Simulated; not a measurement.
# Be2Sn: one candidate of a structure search, part 2 of 2

The task: take a trial cell of Be2Sn to zero force and stress.

DFT PBE, scalar-relativistic, plane waves, PAW. The steps go on from the part before.

## 4. Full relaxation

The end of the coarse run is made exact in the group found at a tolerance of 0.06 Å and reduced to its primitive cell.

input.yaml reads:

```yaml
crystal:
  lattice:
    - [0.0, 2.9056011286, 2.9056011286]
    - [2.9056011286, 0.0, 2.9056011286]
    - [2.9056011286, 2.9056011286, 0.0]
  atoms:
    - { symbol: Be, position: [0.25, 0.25, 0.25] }
    - { symbol: Be, position: [0.75, 0.75, 0.75] }
    - { symbol: Sn, position: [0.0, 0.0, 0.0] }
basis:
  ecutwfc: 420
kpoints:
  mp_grid: { grid: [14, 14, 14] }
hamiltonian:
  xc: pbe
scf:
  occupations: { method: gaussian, width: 0.1 }
output:
  forces: true
  stress: true
  eigenvalues: true
  write_density: true
  write_potential: true
  elf: true
  volumetric_format: npy
relax:
  adjacent_minimum: "off"
  f_tol: 0.01
  max_steps: 80
  cell: { stress_tol: 0.05 }
```

Started as:

```bash
$ dft run input.yaml --threads 1 --pin off --max-ram 2048MiB --backend cpu --events-out ev --progress --plain --runs-dir out
```

Output, cut to the lines that bear on the results:

```text
Warning: RAYON_NUM_THREADS=1 ignored (pool sized by the plan → 1); use --threads N
[...]
Pseudopotentials: kind: paw
Pseudopotential: Be, paw, valence charge 2, recommended cutoff 420 eV (normal), Be.paw
Pseudopotential: Sn, paw, valence charge 14, recommended cutoff 420 eV (normal), Sn.paw
Functional definition: PBE
[...]
Crystal: 3 atoms, lattice volume = 49.061 Å³
Basis set: ecut = 420 eV, 941 PW (Γ), exchange–correlation on 60×60×60 points (8 copies of the dense FFT grid, shifted against one another)
Bands: 13, of which v1, the nominal top of the filled ones, is band 9 counted from 1 (8 counted from 0)
Symmetry: 48 space group operations
Space group: Fm-3m (ITA 225), of the structure as read, at distance tolerance 3.7e-5 Å
k-points: 104 of 2744
[...]
SCF iter   1: F=—  HF=-6208.078697 eV  |F-HF|=—  |Δ(HF+E_count)|=         —  Δρ=2.33e-3  dr2=3.67e-3  ethr=1.77e-3  ⟨swp⟩=5.2  Hψ=7810  notcnv=0
[...]
  atom   2  Be    -0.00000000    -0.00000000    -0.00000000
  atom   3  Sn     0.00000000     0.00000000    -0.00000000
[...]
--- Stress (GPa, compression-positive) ---
        0.031578       0.000000      -0.000000
        0.000000       0.031578      -0.000000
        0.000000      -0.000000       0.031578
  P = ⅓ Tr σ = 0.0316 GPa (0.316 kbar)
--- Band table (eV; the first three rows and the last of 104) ---
  k-point 0: bands = ["-12.8946", "-12.8946", "-12.8946", "-12.8081", "-12.8081", "-2.4986", "9.4810", "9.4810", "9.4810", "9.7156", "9.7156", "9.7156", "12.3707"]
[...]
--- Relaxed structure (1 steps of the walk, 1 accepted, 1 SCFs on fresh bases) ---
  F+E_penalty+E_count = -6208.07848532 eV   max|allowed force component| = 2.159e-17 eV/Å   (the final SCF, on the basis selected at the relaxed cell)
  cell:  # Å, volume = 49.0612 Å³
    - [0.0, 2.9056011286, 2.9056011286]
    - [2.9056011286, 0.0, 2.9056011286]
    - [2.9056011286, 2.9056011286, 0.0]
  atoms:
    - { symbol: Be, position: [0.25, 0.25, 0.25] }
    - { symbol: Be, position: [0.75, 0.75, 0.75] }
    - { symbol: Sn, position: [0.0, 0.0, 0.0] }
```

Wall time 9.9 s (1 thread of Arm Neoverse V1, shared host); peak memory 0.37 GiB.

Step by step:

```
step  E - E(step 1) (eV/cell)  largest force component (eV/Å)  pressure (GPa)  volume (Å³)
   1                   0.0000                          0.0000            0.03        49.06
   2                   0.0000                          0.0000            0.03        49.06
```

Step 1 is the start. Step 2 repeats the geometry before it on a plane-wave basis chosen anew for that cell, so its energy need not be comparable with the rows above.

Lengths and angles in the start's conventional setting:

|  | before | after | change |
| --- | --- | --- | --- |
| a (Å) | 5.811 | 5.811 | 0.0 % |
| b (Å) | 5.811 | 5.811 | 0.0 % |
| c (Å) | 5.811 | 5.811 | 0.0 % |
| volume (Å³/atom) | 16.35 | 16.35 | 0.0 % |
| shortest distance (Å) | 2.516 | 2.516 | 0.0 % |
| space group (0.01 Å) | Fm-3m | Fm-3m | same |

Forces and stress were held to the start's 48 operations: a distortion of lower symmetry was not tested.

Axes a, b and c in the maps are those of this run's conventional cell (a, b, c = 5.811, 5.811, 5.811 Å).

Density in a lattice plane of the grid's cell (edges 5.81 and 5.81 Å, at 0.250 of the third edge), which holds Be.

Values in e/Å³, 12 rows by 12 columns:
```
0.16 0.17 0.18 0.18 0.18 0.17 0.16 0.17 0.18 0.18 0.18 0.17
0.16 0.18 0.20 0.18 0.20 0.18 0.16 0.18 0.20 0.18 0.20 0.18
0.16 0.18 0.18 0.07 0.18 0.18 0.16 0.18 0.18 0.07 0.18 0.18
0.16 0.18 0.20 0.18 0.20 0.18 0.16 0.18 0.20 0.18 0.20 0.18
0.16 0.17 0.18 0.18 0.18 0.17 0.16 0.17 0.18 0.18 0.18 0.17
0.16 0.16 0.16 0.16 0.16 0.16 0.16 0.16 0.16 0.16 0.16 0.16
0.16 0.17 0.18 0.18 0.18 0.17 0.16 0.17 0.18 0.18 0.18 0.17
0.16 0.18 0.20 0.18 0.20 0.18 0.16 0.18 0.20 0.18 0.20 0.18
0.16 0.18 0.18 0.07 0.18 0.18 0.16 0.18 0.18 0.07 0.18 0.18
0.16 0.18 0.20 0.18 0.20 0.18 0.16 0.18 0.20 0.18 0.20 0.18
0.16 0.17 0.18 0.18 0.18 0.17 0.16 0.17 0.18 0.18 0.18 0.17
0.16 0.16 0.16 0.16 0.16 0.16 0.16 0.16 0.16 0.16 0.16 0.16
```
Columns run along the first of these edges and rows up along the second, over one cell in 12 and 12 even steps from the bottom left corner. Atoms in the plane (fractional): Be at (0.25, 0.25), Be at (0.75, 0.75), Be at (0.25, 0.75), Be at (0.75, 0.25).

ELF in the same plane.

Ten even steps from '0' (0.00) to '9' (0.56):
```
778999999987778999999987
889999899998889999899998
899974347999899974347999
999730003799999730003799
999610001699999610001699
999730003799999730003799
899974347999899974347999
889999899998889999899998
778999999987778999999987
677899999877677899999877
778999999987778999999987
889999899998889999899998
899974347999899974347999
999730003799999730003799
999610001699999610001699
999730003799999730003799
899974347999899974347999
889999899998889999899998
778999999987778999999987
677899999877677899999877
```
Columns run along the first of these edges and rows up along the second, over one cell in 24 and 20 even steps from the bottom left corner. Atoms in the plane (fractional): Be at (0.25, 0.25), Be at (0.75, 0.75), Be at (0.25, 0.75), Be at (0.75, 0.25).

Both are smooth fields of the valence electrons: close to the nuclei they are not physical.

Outside the cores ELF peaks at 0.74 on the Be–Sn line, 1.0 Å from Be.

## 5. Changed: basis.precision f64, occupations.method tetrahedron_uncorrected, eigensolver.kind davidson, width left out

input.yaml reads:

```yaml
crystal:
  lattice:
    - [0.0, 2.9056011286, 2.9056011286]
    - [2.9056011286, 0.0, 2.9056011286]
    - [2.9056011286, 2.9056011286, 0.0]
  atoms:
    - { symbol: Be, position: [0.25, 0.25, 0.25] }
    - { symbol: Be, position: [0.75, 0.75, 0.75] }
    - { symbol: Sn, position: [0.0, 0.0, 0.0] }
basis:
  ecutwfc: 420
  precision: f64
kpoints:
  mp_grid: { grid: [14, 14, 14] }
hamiltonian:
  xc: pbe
scf:
  occupations: { method: tetrahedron_uncorrected }
  eigensolver: { kind: davidson }
output:
  forces: true
  eigenvalues: true
  stress: true
```

Started as:

```bash
$ dft run input.yaml --threads 1 --pin off --max-ram 2048MiB --backend cpu --events-out ev --progress --plain --runs-dir out
```

Output, cut to the lines that bear on the results:

```text
Warning: RAYON_NUM_THREADS=1 ignored (pool sized by the plan → 1); use --threads N
[...]
[... 4 set-up lines as earlier in the session ...]
[...]
davidson cushion auto → on  (no smearing: the cushion is to keep the highest requested band from converging to the state above it; pin scf.eigensolver.cushion to override)
Crystal: 3 atoms, lattice volume = 49.061 Å³
Basis set: ecut = 420 eV, 941 PW (Γ), exchange–correlation on 60×60×60 points (8 copies of the dense FFT grid, shifted against one another)
Bands: 13, of which v1, the nominal top of the filled ones, is band 9 counted from 1 (8 counted from 0)
[... 2 set-up lines as earlier in the session ...]
[...]
SCF iter   6: F=-6208.066717 eV  HF=-6208.066717 eV  |F-HF|=4.80e-8  |Δ(HF+E_count)|=   2.34e-6  Δρ=6.96e-6  dr2=2.07e-8  ethr=2.77e-9  ⟨swp⟩=4.6  Hψ=4384  notcnv=0  defer=2
[...]
SCF converged after 6 iterations
Free energy (F): -6208.066717 eV
[...]
E sigma→0 (E₀):  -6208.066717 eV
Entropy (-TS):   -0.000044 eV (-0.015 meV/atom)
Fermi energy:    8.665229 eV
[...]
--- Forces (eV/Å), atoms counted from 1 ---
  atom   1  Be     0.00000000     0.00000000     0.00000000
  atom   2  Be     0.00000000    -0.00000000     0.00000000
  atom   3  Sn    -0.00000000     0.00000000     0.00000000
[...]
--- Stress (GPa, compression-positive) ---
       -0.001031      -0.000000      -0.000000
        0.000000      -0.001031       0.000000
        0.000000       0.000000      -0.001031
  P = ⅓ Tr σ = -0.0010 GPa (-0.010 kbar)
--- Band table (eV; the first three rows and the last of 104) ---
  k-point 0: bands = ["-12.8859", "-12.8859", "-12.8859", "-12.7992", "-12.7992", "-2.4968", "9.4799", "9.4799", "9.4799", "9.7181", "9.7181", "9.7181", "12.3688"]
[...]
```

Run time: 5.5 s. Hardware: 1 thread of Arm Neoverse V1, shared host; peak memory 0.33 GiB.

```tsv
run	ending	energy change	pressure (GPa)	gap (eV)	force (eV/Å)	cycles	time
step 4	converged	0	0.0	0.00	0.00	-	9.9 s
variant	converged	+3.5 meV/atom (σ→0)	0.0	0.00	0.00	6	5.5 s
```

Changing the arithmetic precision, smearing and solver moves the energy by +3.5 meV/atom (σ→0 values).

## 6. Results

This closing draws on all 2 parts. Changes of volume or cell count from the first structure of part 1.

| quantity | value |
| --- | --- |
| symmetry at the end (tolerance 0.05 Å) | space group Fm-3m (No. 225) |
| conventional cell | a = 5.811 Å, b = 5.811 Å, c = 5.811 Å, α = 90.00°, β = 90.00°, γ = 90.00° |
| volume | 16.35 Å³/atom |
| energy over the elements, grey Sn | +0.56 eV/atom |
| gap on the mesh | none (metal) |

In words: The space group Fm-3m (No. 225) is kept, and the volume per atom shrinks by 11.0 % from the first guess. With a positive formation energy it can't be a ground state. No finished test with a distortion of lower symmetry is shown, so the end may be a saddle point.
